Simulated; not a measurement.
## Molecular dynamics of BaZrF6

Input file:

```yaml
crystal:
  lattice:
    - [3.889796, -5.890633, 0.0]
    - [3.889796, 5.890633, 0.0]
    - [0.0, 0.0, 5.575686]
  atoms:
    - { symbol: Ba, position: [0.24907666, 0.7787976, 0.58315592] }
    - { symbol: Ba, position: [0.72902997, 0.21866988, 0.34414926] }
    - { symbol: Zr, position: [0.80181662, 0.73822309, -0.01574835] }
    - { symbol: Zr, position: [0.22189354, 0.26343938, 0.05131081] }
    - { symbol: F, position: [0.20800816, 0.47124345, 0.34149121] }
    - { symbol: F, position: [0.31026392, 0.15385668, 0.35574949] }
    - { symbol: F, position: [0.41764816, 0.15557136, 0.91119503] }
    - { symbol: F, position: [-0.03758293, 0.32636787, 0.99790865] }
    - { symbol: F, position: [0.62949932, 0.47313826, 0.09476064] }
    - { symbol: F, position: [0.95221987, -0.00484737, 0.22497411] }
    - { symbol: F, position: [0.38022178, 0.52758232, 0.83155996] }
    - { symbol: F, position: [0.05934259, 1.01181045, 0.80847381] }
    - { symbol: F, position: [0.98256892, 0.62932304, 0.14680046] }
    - { symbol: F, position: [0.58648284, 0.84943806, 0.21789004] }
    - { symbol: F, position: [0.67253883, 0.86175525, 0.69591158] }
    - { symbol: F, position: [0.88319553, 0.55508406, 0.72799278] }
basis:
  ecutwfc: 420.0
kpoints:
  mp_grid: { grid: [2, 2, 2] }
hamiltonian:
  xc: pbe
scf:
  occupations: { method: fermi_dirac, width: 0.05 }
  lower_state_search: "off"
  max_iter: 55
md:
  timestep: 18.0
  n_steps: 180
  ensemble: nve
  temperature: 1170.0
  initial_velocities: maxwell_boltzmann
  seed: 707815
```

Run as:

```bash
$ dft run input.yaml --threads 1 --pin off --max-ram 3072MiB --backend cpu --events-out ev --progress --plain --runs-dir out
```

It goes on from the last frame of an earlier run, with new velocities.

Output, in part (step lines):

```
md step     0: t =     0.00 fs  T =  1170.0 K  F+E_penalty+E_count = -29991.78208365 eV  E_kin = 2.268513 eV  conserved = -29989.51357067 eV  (9 SCF iters)
md step     1: t =    18.00 fs  T =  1003.7 K  F+E_penalty+E_count = -29991.29801400 eV  E_kin = 1.946045 eV  conserved = -29989.35196921 eV  (10 SCF iters)
md step     2: t =    36.00 fs  T =  1272.9 K  F+E_penalty+E_count = -29991.70579676 eV  E_kin = 2.468026 eV  conserved = -29989.23777095 eV  (11 SCF iters)
md step     3: t =    54.00 fs  T =  1463.8 K  F+E_penalty+E_count = -29992.16344251 eV  E_kin = 2.838151 eV  conserved = -29989.32529152 eV  (11 SCF iters)
md step     4: t =    72.00 fs  T =  1657.2 K  F+E_penalty+E_count = -29992.16126787 eV  E_kin = 3.213087 eV  conserved = -29988.94818085 eV  (11 SCF iters)
md step     5: t =    90.00 fs  T =  1318.1 K  F+E_penalty+E_count = -29990.53534021 eV  E_kin = 2.555574 eV  conserved = -29987.97976639 eV  (11 SCF iters)
md step     6: t =   108.00 fs  T =  8046.6 K  F+E_penalty+E_count = -29986.07647338 eV  E_kin = 15.601530 eV  conserved = -29970.47494374 eV  (12 SCF iters)
md step     7: t =   126.00 fs  T = 70511.6 K  F+E_penalty+E_count = -29949.77207505 eV  E_kin = 136.715007 eV  conserved = -29813.05706787 eV  (23 SCF iters)
md step     8: t =   144.00 fs  T = 243505.1 K  F+E_penalty+E_count = -29959.56992138 eV  E_kin = 472.132091 eV  conserved = -29487.43783033 eV  (20 SCF iters)
md step     9: t =   162.00 fs  T = 1488703.4 K  F+E_penalty+E_count = -29819.22780717 eV  E_kin = 2886.447023 eV  conserved = -26932.78078404 eV  (16 SCF iters)
md step    10: t =   180.00 fs  T = 1021321089.5 K  F+E_penalty+E_count = -28066.05246175 eV  E_kin = 1980239.444033 eV  conserved = 1952173.39157121 eV  (32 SCF iters)
md step    11: t =   198.00 fs  T = 4212799791.5 K  F+E_penalty+E_count = -29746.65178667 eV  E_kin = 8168197.448196 eV  conserved = 8138450.79640963 eV  (22 SCF iters)
md step    12: t =   216.00 fs  T = 4262173339.7 K  F+E_penalty+E_count = -29778.96504651 eV  E_kin = 8263927.820041 eV  conserved = 8234148.85499499 eV  (17 SCF iters)
md step    13: t =   234.00 fs  T = 4275292570.0 K  F+E_penalty+E_count = -29829.66406494 eV  E_kin = 8289364.695414 eV  conserved = 8259535.03134887 eV  (29 SCF iters)
md step    14: t =   252.00 fs  T = 4304474233.1 K  F+E_penalty+E_count = -29738.88967949 eV  E_kin = 8345945.021612 eV  conserved = 8316206.13193281 eV  (18 SCF iters)
```

The run was cut off at its time limit. The conserved energy changed by up to 5.2e+08 meV per atom, so the integration failed: the time step of 18 fs is too long for the fastest motions that this run met, and the later frames carry no physical meaning.

Mean squared displacements from the first frame to the last, about the centre of mass: Ba 45.51 Å², Zr 843210.93 Å², F 2912721.38 Å².

Last frame:

```xyz
16
Lattice="3.8898 -5.8906 0.0000 3.8898 5.8906 0.0000 0.0000 0.0000 5.5757" Properties=species:S:1:pos:R:3
Ba 3.851 3.635 4.874
Ba 1.713 4.739 6.841
Zr -17.629 40.386 -37.829
Zr -1.836 -766.125 1046.924
F 17.013 42.505 26.530
F -203.298 134.640 152.283
F -12.614 -38.415 -64.501
F 74.771 -77.213 -91.590
F -148.281 -199.873 20.386
F 24.980 26.286 -5.154
F 42.176 -159.255 21.547
F -2.391 16.205 -7.398
F -97.384 151.260 48.226
F 147.904 179.173 3.430
F 213.537 -28.533 -152.167
F 137.096 3377.374 -4807.737
```

Run time: 48 min on 1 thread of Arm Neoverse V1, on a shared host, peak memory 0.64 GiB.
